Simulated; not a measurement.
# Mn2Al2Cu (I4mm): further runs

One crystal, Mn2Al2Cu, is run at these levels: PBEsol; tasks: single point.

Program: an electronic-structure code. These are calculated values, not measurements. Logs are shortened: lines on timing, memory, paths and dates and some standing lists are left out, and cuts for length are marked.

### Step 1. The crystal as given

It takes space group I4mm (No. 107, tetragonal). The conventional cell has a = 2.737 Å, b = 2.737 Å, c = 17.038 Å, α = 90.00°, β = 90.00°, γ = 90.00°. Cu (site symmetry 4mm) is surrounded by 4 Al at 2.57 Å and 4 Mn at 2.61 Å and 4 Cu at 2.74 Å. Mn (site symmetry 4mm) is surrounded by 4 Mn at 2.32 Å and 4 Cu at 2.61 Å. Mn (site symmetry 4mm) has 4 Mn at 2.32 Å and 4 Al at 2.53 Å as nearest neighbours. Al (site symmetry 4mm) has 5 Mn at 2.53 to 2.90 Å and 8 Al at 2.74 to 2.90 Å as nearest neighbours. Around Al (site symmetry 4mm) lie 4 Cu at 2.57 Å and 8 Al at 2.74 to 2.90 Å.

The cell comes from a database or a generator and needn't be the stable form of this composition.

### Step 2. Single point, PBEsol, collinear spin, ferromagnetic start

input.yaml

```yaml
crystal:
  lattice:
    - [-1.368592, 1.368592, 8.518936]
    - [1.368592, -1.368592, 8.518936]
    - [1.368592, 1.368592, -8.518936]
  atoms:
    - { symbol: Cu, position: [0.990791, 0.990791, 0.0], spin: 0.7534883721 }
    - { symbol: Mn, position: [0.38791, 0.38791, 0.0], spin: 5.023255814 }
    - { symbol: Mn, position: [0.813349, 0.813349, 0.0], spin: 5.023255814 }
    - { symbol: Al, position: [0.217548, 0.217548, 0.0] }
    - { symbol: Al, position: [0.590402, 0.590402, 0.0] }
hamiltonian:
  xc: pbesol
  pseudopotentials: { kind: paw }
magnetization:
  spin_polarized: true
  initial_magnetization: 10.8
  spin_locking: { lock_magnetization: hard }
kpoints:
  mp_grid: { grid: [11, 11, 11] }
scf:
  occupations: { method: fermi_dirac, width: 0.05 }
  lower_state_search: "off"
output:
  forces: true
  stress: true
  eigenvalues: true
```

Potentials or basis: built-in PAW.

Started as:

```console
$ dft run input.yaml --threads 2 --pin off --max-ram 5632MiB --backend cpu --events-out ev --progress --plain --runs-dir out
```

What it wrote:

```text
Warning: output.stress: scf.convergence.dr2_threshold = 1e-7 eV (the SCF's general default) is looser than the 5e-10 eV advised for a printed stress (1e-10 eV for each atom of the cell: 5). What an SCF threshold leaves in a stress goes as its square root, and in the free energy as the threshold itself, and one threshold admits the most on a small cell: of the crystals measured, under no hybrid functional and no lock of the moments, on runs that ended without the residual-converged pass, on stresses that held no estimate of that error, the worst erred by over 100 MPa in a component at 1e-7 eV an atom and by under 5 at 1e-10. Set scf.convergence.dr2_threshold to 5e-10 eV or tighter. The threshold is an SCF's pass mark: one that does not reach it within its budget of iterations ends unconverged, or closes short of it on a stop that the run arms, and scf.convergence.dr2_threshold's page says what that costs each kind of run
Warning: RAYON_NUM_THREADS=2 ignored (pool sized by the plan → 2); use --threads N
basis.fft_grid_basis auto: the FFT boxes are laid along the combinations [[1, 0, 1], [0, 1, 1], [0, 0, 1]] of the cell's own vectors, 2.737, 2.737 and 8.736 Å long. The dense box has 20×20×60 points. Along the cell's own vectors, as sized, it would have 60×60×60, 9.00 times as many. Of the 8 symmetry operations that the crystal satisfies within crystal.symmetry.tolerance (time reversal apart; of a slab, those that keep its plane) the dense box along the cell's own vectors carries 8, and the one as laid loses 6 of those. basis.fft_grid_basis: typed keeps the cell's own vectors: state it where this run's energies or levels are differenced outside the engine with another run's, or held beside a run that keeps those vectors.
Engine: dft, aarch64-unknown-linux-gnu
Pseudopotentials: kind: paw
Pseudopotential: Cu, paw, valence charge 19, recommended cutoff 420 eV (normal), Cu.paw
Pseudopotential: Mn, paw, valence charge 15, recommended cutoff 420 eV (normal), Mn.paw
Pseudopotential: Al, paw, valence charge 3, recommended cutoff 420 eV (normal), Al.paw
Functional definition: PBEsol
  exchange = pbesol_x
  correlation = pbesol_c
Crystal: 5 atoms, lattice volume = 63.825 Å³
Basis set: ecut = 420 eV, 1265 PW (Γ), FFT grids on a1+a3, a2+a3, a3, exchange–correlation on 40×40×120 points (8 copies of the dense FFT grid, shifted against one another)
Bands: 40, of which v1, the nominal top of the filled ones, is band 28 counted from 1 (27 counted from 0)
Symmetry: 8 space group operations
Space group: I4mm (ITA 107), of the structure as read, at distance tolerance 4.0e-5 Å
Magnetic group: BNS 107.227 (UNI 887), of the structure as read, at distance tolerance 4.0e-5 Å
k-points: 126 of 1331 (time reversal used)
Non-local potential: Cu, projectors of the file, l = 0: 3, l = 1: 2, l = 2: 3, l = 3: 1
Non-local potential: Mn, projectors of the file, l = 0: 3, l = 1: 2, l = 2: 3, l = 3: 1
Non-local potential: Al, projectors of the file, l = 0: 2, l = 1: 2, l = 2: 1
PAW form: soft (Blöchl's): semilocal exchange-correlation on the pseudo side does not see the compensation charge
PAW frozen core: Cu, regenerated for the run's functional, and the local potential with it (the file was generated under x = pbe(κ = 0.804, μ = 0.2195149727645171), c = pbe(β = 0.06672455060314922))
PAW frozen core: Mn, regenerated for the run's functional, and the local potential with it (the file was generated under x = pbe(κ = 0.804, μ = 0.2195149727645171), c = pbe(β = 0.06672455060314922))
PAW frozen core: Al, regenerated for the run's functional, and the local potential with it (the file was generated under x = pbe(κ = 0.804, μ = 0.2195149727645171), c = pbe(β = 0.06672455060314922))
PAW one-centre angular grid: Cu, 590 points (default); XC on 64 Gauss nodes
PAW one-centre angular grid: Mn, 590 points (default); XC on 64 Gauss nodes
PAW one-centre angular grid: Al, 110 points (default); XC on 64 Gauss nodes
Initial density: superposition of atomic densities (chi_scale 0.1, normalization cell)
Starting moments: Σ|m| = 10.8 μB on 3 of 5 sites
Initial wavefunctions: pseudopotential atomic-orbital guess
Functional: x = pbesol(κ = 0.804, μ = 0.12345679012345678), c = pbesol(β = 0.046)
SCF iter   1: F=—  HF=-15380.613313 eV  |F-HF|=—  |Δ(HF+E_count)|=         —  Δρ=5.31e-1 (↑1.33e-1 ↓5.31e-1)  dr2=3.95e2  dr2_m=2.82e1  M=10.800 μB ∫|m|=10.800 μB  β_m=0.30  ethr=3.10e-3  ⟨swp⟩=7.5  Hψ=43264  notcnv=0  defer=36
preconditioner: auto → Kerker (q_TF=auto, 2.661 Å⁻¹)  [metal: Δε(μ)=0.015 eV  Ē_g=7.456 eV  σ=0.050 eV  W_gap=0.07  n_scr=22 (ndim 8)  ℏωp=25.9 eV  f_vac=0.000  D(μ)=3.16/eV (n_scr^D=32)]
spin=Collinear: Kerker preconditioning applied to the charge; magnetization (m = ρ↑ − ρ↓) channel mixes plain (no charge-response kernel on spin).
SCF iter   2: F=—  HF=-15382.280444 eV  |F-HF|=—  |Δ(HF+E_count)|=    1.67e0  Δρ=2.46e-1 (↑1.14e-1 ↓2.46e-1)  dr2=4.06e1  dr2_m=5.98e0  M=10.800 μB ∫|m|=10.800 μB  β_m=0.26  ethr=3.10e-3  ⟨swp⟩=4.0  Hψ=36900  notcnv=0  defer=712
SCF iter   3: F=—  HF=-15370.113584 eV  |F-HF|=—  |Δ(HF+E_count)|=    1.22e1  Δρ=1.35e-1 (↑5.50e-2 ↓1.35e-1)  dr2=8.57e0  dr2_m=2.85e0  M=10.800 μB ∫|m|=10.800 μB  β_m=0.54  ethr=3.10e-3  ⟨swp⟩=3.1  Hψ=27453  notcnv=0  defer=741
SCF iter   4: F=—  HF=-15369.055727 eV  |F-HF|=—  |Δ(HF+E_count)|=    1.06e0  Δρ=3.25e-2 (↑2.66e-2 ↓3.25e-2)  dr2=2.89e0  dr2_m=1.78e-1  M=10.800 μB ∫|m|=10.800 μB  β_m=0.61  ethr=3.10e-3  ⟨swp⟩=3.1  Hψ=25177  notcnv=0  defer=786
SCF iter   5: F=—  HF=-15369.027324 eV  |F-HF|=—  |Δ(HF+E_count)|=   2.84e-2  Δρ=2.32e-2 (↑8.75e-3 ↓2.32e-2)  dr2=6.27e-1  dr2_m=4.96e-2  M=10.800 μB ∫|m|=10.800 μB  β_m=0.48  ethr=3.10e-3  ⟨swp⟩=2.3  Hψ=15823  notcnv=0  defer=786
SCF iter   6: F=—  HF=-15368.964752 eV  |F-HF|=—  |Δ(HF+E_count)|=   6.26e-2  Δρ=1.03e-2 (↑2.53e-3 ↓1.03e-2)  dr2=1.10e-1  dr2_m=1.02e-2  M=10.800 μB ∫|m|=10.800 μB  β_m=0.61  ethr=1.14e-3  ⟨swp⟩=2.3  Hψ=13568  notcnv=0  defer=782
SCF iter   7: F=—  HF=-15368.952880 eV  |F-HF|=—  |Δ(HF+E_count)|=   1.19e-2  Δρ=2.65e-3 (↑2.24e-3 ↓2.65e-3)  dr2=3.15e-2  dr2_m=3.84e-4  M=10.800 μB ∫|m|=10.800 μB  β_m=0.60  ethr=1.99e-4  ⟨swp⟩=2.0  Hψ=14780  notcnv=0  defer=783
SCF iter   8: F=—  HF=-15368.951126 eV  |F-HF|=—  |Δ(HF+E_count)|=   1.75e-3  Δρ=2.24e-3 (↑1.42e-3 ↓2.24e-3)  dr2=1.14e-2  dr2_m=5.83e-4  M=10.800 μB ∫|m|=10.800 μB  β_m=0.56  ethr=5.72e-5  ⟨swp⟩=2.0  Hψ=13578  notcnv=0  defer=782
SCF iter   9: F=—  HF=-15368.951183 eV  |F-HF|=—  |Δ(HF+E_count)|=   5.72e-5  Δρ=2.95e-3 (↑8.14e-4 ↓2.95e-3)  dr2=8.37e-3  dr2_m=6.97e-4  M=10.800 μB ∫|m|=10.800 μB  β_m=0.65  ethr=2.07e-5  ⟨swp⟩=1.7  Hψ=10837  notcnv=0  defer=782
SCF iter  10: F=—  HF=-15368.950535 eV  |F-HF|=—  |Δ(HF+E_count)|=   6.48e-4  Δρ=2.95e-4 (↑1.03e-4 ↓2.95e-4)  dr2=1.92e-4  dr2_m=1.05e-5  M=10.800 μB ∫|m|=10.800 μB  β_m=0.77  ethr=1.52e-5  ⟨swp⟩=1.2  Hψ=9422  notcnv=0  defer=782
SCF iter  11: F=—  HF=-15368.950531 eV  |F-HF|=—  |Δ(HF+E_count)|=   4.08e-6  Δρ=1.76e-4 (↑4.76e-5 ↓1.76e-4)  dr2=2.22e-5  dr2_m=3.98e-6  M=10.800 μB ∫|m|=10.800 μB  β_m=0.88  ethr=3.50e-7  ⟨swp⟩=1.9  Hψ=11694  notcnv=0  defer=780
SCF iter  12: F=—  HF=-15368.950537 eV  |F-HF|=—  |Δ(HF+E_count)|=   6.36e-6  Δρ=1.77e-4 (↑5.97e-5 ↓1.77e-4)  dr2=3.53e-5  dr2_m=2.09e-6  M=10.800 μB ∫|m|=10.800 μB  β_m=0.81  ethr=4.04e-8  ⟨swp⟩=1.9  Hψ=12475  notcnv=0  defer=780
SCF iter  13: F=—  HF=-15368.950535 eV  |F-HF|=—  |Δ(HF+E_count)|=   2.48e-6  Δρ=1.01e-4 (↑3.24e-5 ↓1.01e-4)  dr2=9.27e-6  dr2_m=7.15e-7  M=10.800 μB ∫|m|=10.800 μB  β_m=0.65  ethr=4.04e-8  ⟨swp⟩=2.0  Hψ=11653  notcnv=0  defer=780
SCF iter  14: F=—  HF=-15368.950534 eV  |F-HF|=—  |Δ(HF+E_count)|=   8.48e-7  Δρ=3.62e-5 (↑1.25e-5 ↓3.62e-5)  dr2=1.44e-6  dr2_m=1.04e-7  M=10.800 μB ∫|m|=10.800 μB  β_m=0.76  ethr=1.69e-8  ⟨swp⟩=1.0  Hψ=9347  notcnv=0  defer=780
SCF iter  15: F=—  HF=-15368.950534 eV  |F-HF|=—  |Δ(HF+E_count)|=   9.58e-8  Δρ=1.27e-5 (↑4.70e-6 ↓1.27e-5)  dr2=1.48e-7  dr2_m=1.33e-8  M=10.800 μB ∫|m|=10.800 μB  β_m=0.80  ethr=2.61e-9  ⟨swp⟩=1.0  Hψ=9297  notcnv=0  defer=780
SCF iter  16: F=-15368.950534 eV  HF=-15368.950534 eV  |F-HF|=1.23e-8  |Δ(HF+E_count)|=   1.19e-8  Δρ=2.76e-6 (↑1.19e-6 ↓2.76e-6)  dr2=1.33e-8  dr2_m=4.55e-10  M=10.800 μB ∫|m|=10.800 μB  ethr=1.82e-10  ⟨swp⟩=10.1  Hψ=40982  notcnv=0
SCF 1 converged in 16 iterations: F = -15368.950534 eV  dr2 = 1.33e-8
SCF converged after 16 iterations
Stability checked in part: among states of this total moment the steps that led to this state did not find it unstable. No probe was made; neither looks for a lower state of another moment (fixed_total_moment; see scf.lower_state_search)
Magnetization: 10.8000 μB (32.9000 up, 22.1000 down)
Absolute magnetization: 10.8003 μB (∫|ρ↑−ρ↓|, with the PAW one-centre terms)
Spin contamination: 0.0199 ħ² per cell (⟨S²⟩ above its minimum at these occupations)
Per-site moments (μB) at R_I (Å): [(0.5740597083190249, 1.0618521113059918), (3.771299530138009, 0.9549980475151995), (3.5706098434049043, 0.9549980475151995), (0.31855238073507053, 1.0443920364216395), (0.39547391004017657, 1.0618521113059918)]
Free energy (F): -15368.950534 eV
Harris-Foulkes:  -15368.950534 eV  (|F-HF|=1.23e-8)
Internal energy: -15368.921868 eV  (E = F + TS)
E sigma→0 (E₀):  -15368.936201 eV
Entropy (-TS):   -0.028666 eV (-5.733 meV/atom)
Fermi energy:    14.663777 (↑ 16.589606, ↓ 12.737948) eV
--- Per-component energies (eV) ---
  E_band       = -858.565136
  E_kinetic    = 968.008300
  E_local      = -14486.291479  (includes V_loc(G=0)·N_el)
  E_nonlocal   = 911.125149
  E_hartree    = 6636.644048
  E_xc         = -399.030309
  E_vxc        = -471.138670  (∫ρ·V_xc dr)
  E_paw        = -5079.898259  (= ΣΔE_a)
  E_vpaw       = -1053.558880  (= ΣTr[D̂ρ^β])
  E_aug_tail   = 0.000242  (compensation charges beyond the density's cutoff)
  E_ewald      = -3920.063340
  E_core_change = 0.583781  (= ΣΔE_core)
  E_smearing   = -0.028666  (= −TS)
  E_closure    = -0.000000  (closes the sum)
  Σ components = -15368.950534   (vs F -15368.950534, Δ=0.00e0)
--- Forces (eV/Å), atoms counted from 1 ---
  atom   1  Cu     0.00000000    -0.00000000     0.04031158
  atom   2  Mn     0.00000000    -0.00000000     5.88046348
  atom   3  Mn    -0.00000000     0.00000000    -4.19639621
  atom   4  Al    -0.00000000     0.00000000    -1.88083002
  atom   5  Al     0.00000000     0.00000000     0.15647039
  max |Σ_I F_I| component: 1.92e-5 eV/Å
--- Stress (GPa, compression-positive) ---
       41.469974       0.000000       0.000000
        0.000000      41.469974      -0.000000
        0.000000      -0.000000      34.716611
  P = ⅓ Tr σ = 39.2189 GPa (392.189 kbar)
--- Band table (eV; the first three rows and the last of 252) ---
  k-point 0 ↑: bands = ["-99.2080", "-66.5039", "-66.2480", "-56.7516", "-56.6767", "-56.6767", "-35.5481", "-35.4069", "-35.4069", "-35.2096", "-34.9697", "-34.9697", "3.0882", "5.0667", "5.7958", "8.3115", "8.6122", "9.5158", "9.6708", "10.5213", "10.5213", "10.9996", "11.4136", "11.4136", "11.5964", "11.7020", "12.0663", "12.7736", "12.9860", "12.9860", "13.8925", "14.8773", "21.1503", "21.1569", "22.0332", "22.0332", "23.0647", "23.0647", "23.6034", "24.6206"]
  k-point 1 ↑: bands = ["-99.2077", "-66.4931", "-66.2538", "-56.7513", "-56.6786", "-56.6785", "-35.5539", "-35.4324", "-35.4254", "-35.1671", "-34.9998", "-34.9742", "3.4221", "5.3748", "6.1220", "8.4860", "8.7531", "9.6458", "9.7100", "10.4242", "10.4623", "10.8739", "11.2054", "11.3303", "11.3725", "11.7117", "11.9874", "13.0590", "13.1621", "13.2100", "13.8596", "15.0251", "18.7549", "20.4752", "20.8244", "21.6657", "22.0783", "24.6941", "24.9118", "24.9742"]
  k-point 2 ↑: bands = ["-99.2070", "-66.4648", "-66.2686", "-56.7504", "-56.6834", "-56.6833", "-35.5704", "-35.4748", "-35.4580", "-35.1120", "-35.0630", "-34.9865", "4.3970", "6.2660", "7.0488", "8.9388", "9.1521", "9.8194", "9.9074", "10.1850", "10.1894", "10.5515", "10.6618", "11.0942", "11.2735", "11.9117", "11.9553", "13.0600", "13.2809", "13.4491", "14.6404", "15.6746", "16.5935", "18.4098", "18.6776", "20.5444", "22.8878", "22.9046", "23.3068", "23.5465"]
  k-point 125 ↓: bands = ["-98.6937", "-62.4510", "-62.1756", "-56.2322", "-56.1823", "-56.1802", "-31.5518", "-31.4728", "-31.4354", "-31.1354", "-30.9884", "-30.9856", "4.6268", "5.5036", "8.9343", "9.1427", "10.1254", "10.4497", "11.0664", "11.0780", "11.4018", "11.6711", "13.1968", "14.8706", "14.9337", "15.1662", "15.2141", "15.6239", "16.7345", "16.7796", "17.7422", "19.2052", "20.2390", "20.4568", "22.8703", "23.1083", "24.1118", "25.0876", "25.4397", "26.2784"]
```

Run time: 46 s. Hardware: 2 threads of Arm Neoverse V2, shared host; peak memory 0.68 GiB.

What came out:

```yaml
Free_energy: -15368.9505 eV
Pressure: 39.2 GPa
Largest_force: 5.880 eV/Å
Net_moment: 10.80 μB per cell
Absolute_moment: 10.80 μB per cell
Site_moments: Cu +0.57; Mn +3.77, +3.57; Al +0.32, +0.40 μB
```

Forces on the atoms (eV/Å):
```
Cu   0.000  0.000  0.040
Mn   0.000  0.000  5.880
Mn   0.000  0.000 -4.196
Al   0.000  0.000 -1.881
Al   0.000  0.000  0.156
```

Caveat: the pressure on the cell as given is tens of GPa; the total moment is fixed, so each spin has its own Fermi level; the PAW data sets come from PBE, with cores solved anew for the run's functional, which leaves a small shift of forces and pressure; forces of over 1 eV/Å show positions far from the minimum, so gaps and moduli don't describe the material at rest; the thresholds are loose for stress.

### Step 3. Single point, PBEsol, collinear spin, ferromagnetic start

input.yaml

```yaml
crystal:
  lattice:
    - [-1.368592, 1.368592, 8.518936]
    - [1.368592, -1.368592, 8.518936]
    - [1.368592, 1.368592, -8.518936]
  atoms:
    - { symbol: Cu, position: [0.990791, 0.990791, 0.0], spin: 0.9 }
    - { symbol: Mn, position: [0.38791, 0.38791, 0.0], spin: 6.0 }
    - { symbol: Mn, position: [0.813349, 0.813349, 0.0], spin: 6.0 }
    - { symbol: Al, position: [0.217548, 0.217548, 0.0] }
    - { symbol: Al, position: [0.590402, 0.590402, 0.0] }
hamiltonian:
  xc: pbesol
  pseudopotentials: { kind: paw }
magnetization:
  spin_polarized: true
  initial_magnetization: 12.9
  spin_locking: { lock_magnetization: hard }
kpoints:
  mp_grid: { grid: [11, 11, 11] }
scf:
  occupations: { method: fermi_dirac, width: 0.05 }
  lower_state_search: "off"
output:
  forces: true
  stress: true
  eigenvalues: true
  write_density: true
  write_potential: true
  elf: true
  volumetric_format: npy
```

Potentials or basis: built-in PAW.

Started as:

```console
$ dft run input.yaml --threads 2 --pin off --max-ram 5632MiB --backend cpu --events-out ev --progress --plain --runs-dir out
```

Wall time 75 s (2 threads of Arm Neoverse V2, shared host); peak memory 0.69 GiB.

It converged, with:

```yaml
Free_energy: -15364.0072 eV
Pressure: 54.8 GPa
Largest_force: 6.470 eV/Å
Net_moment: 12.90 μB per cell
Absolute_moment: 12.90 μB per cell
Site_moments: Cu +0.82; Mn +4.02, +3.91; Al +0.51, +0.59 μB
```

Forces in eV/Å, atoms in the order of the input:
```
Cu   0.000  0.000  0.041
Mn   0.000  0.000  6.470
Mn   0.000  0.000 -4.233
Al   0.000  0.000 -2.597
Al   0.000  0.000  0.320
```

Stress tensor (GPa, compression positive):
```
58.18  0.00  0.00
 0.00 58.18  0.00
 0.00  0.00 48.02
```

Caveat: the pressure on the cell as given is tens of GPa; the total moment is fixed, so each spin has its own Fermi level; the PAW data sets come from PBE, with cores solved anew for the run's functional, which leaves a small shift of forces and pressure; forces of over 1 eV/Å show positions far from the minimum, so gaps and moduli don't describe the material at rest; the thresholds are loose for stress.

### Step 4. Single point, PBEsol, collinear spin, ferromagnetic start

input.yaml

```yaml
crystal:
  lattice:
    - [-1.368592, 1.368592, 8.518936]
    - [1.368592, -1.368592, 8.518936]
    - [1.368592, 1.368592, -8.518936]
  atoms:
    - { symbol: Cu, position: [0.990791, 0.990791, 0.0], spin: 1.2 }
    - { symbol: Mn, position: [0.38791, 0.38791, 0.0], spin: 8.0 }
    - { symbol: Mn, position: [0.813349, 0.813349, 0.0], spin: 8.0 }
    - { symbol: Al, position: [0.217548, 0.217548, 0.0] }
    - { symbol: Al, position: [0.590402, 0.590402, 0.0] }
hamiltonian:
  xc: pbesol
  pseudopotentials: { kind: paw }
magnetization:
  spin_polarized: true
  initial_magnetization: 17.2
  spin_locking: { lock_magnetization: hard }
kpoints:
  mp_grid: { grid: [11, 11, 11] }
scf:
  occupations: { method: fermi_dirac, width: 0.05 }
  lower_state_search: "off"
output:
  forces: true
  stress: true
  eigenvalues: true
```

Started as:

```console
$ dft run input.yaml --threads 2 --pin off --max-ram 5632MiB --backend cpu --events-out ev --progress --plain --runs-dir out
```

It took 52 s on 2 threads of Arm Neoverse V2, shared host; peak memory 0.69 GiB.

Results (log left out):

| Property | Result |
| --- | --- |
| Free energy | -15347.8489 eV |
| Pressure | 98.3 GPa |
| Largest force | 7.976 eV/Å |
| Net moment | 17.20 μB per cell |
| Absolute moment | 17.20 μB per cell |
| Site moments | Cu +1.45; Mn +4.48, +4.52; Al +0.91, +0.96 μB |

Forces on the atoms (eV/Å):
```
Cu   0.000  0.000 -0.012
Mn   0.000  0.000  7.976
Mn   0.000  0.000 -4.602
Al   0.000  0.000 -4.459
Al   0.000  0.000  1.097
```

Stress tensor (GPa, compression positive):
```
101.14   0.00   0.00
  0.00 101.14   0.00
  0.00   0.00  92.62
```

Caveat: the pressure on the cell as given is tens of GPa; the total moment is fixed, so each spin has its own Fermi level; the PAW data sets come from PBE, with cores solved anew for the run's functional, which leaves a small shift of forces and pressure; forces of over 1 eV/Å show positions far from the minimum, so gaps and moduli don't describe the material at rest; the thresholds are loose for stress.

### Step 5. The runs side by side

```tsv
fixed moment (μB)	pressure (GPa)	moment (μB)	largest force (eV/Å)
10.8	39.2	10.80	5.88
12.9	54.8	12.90	6.47
17.2	98.3	17.20	7.98
```

Alike in all rows: task single point; level PBEsol; potentials or basis built-in PAW; spin collinear, ferromagnetic start; cell as given; k mesh 11 × 11 × 11; cutoff (eV) 420; smearing fermi-dirac 0.05 eV.

Caveats: the pressure on the cell as given is tens of GPa; the total moment is fixed, so each spin has its own Fermi level; the PAW data sets come from PBE, with cores solved anew for the run's functional, which leaves a small shift of forces and pressure; forces of over 1 eV/Å show positions far from the minimum, so gaps and moduli don't describe the material at rest; the thresholds are loose for stress.

Total energies depend on the potentials used, so only differences within one code and one set of settings carry meaning.
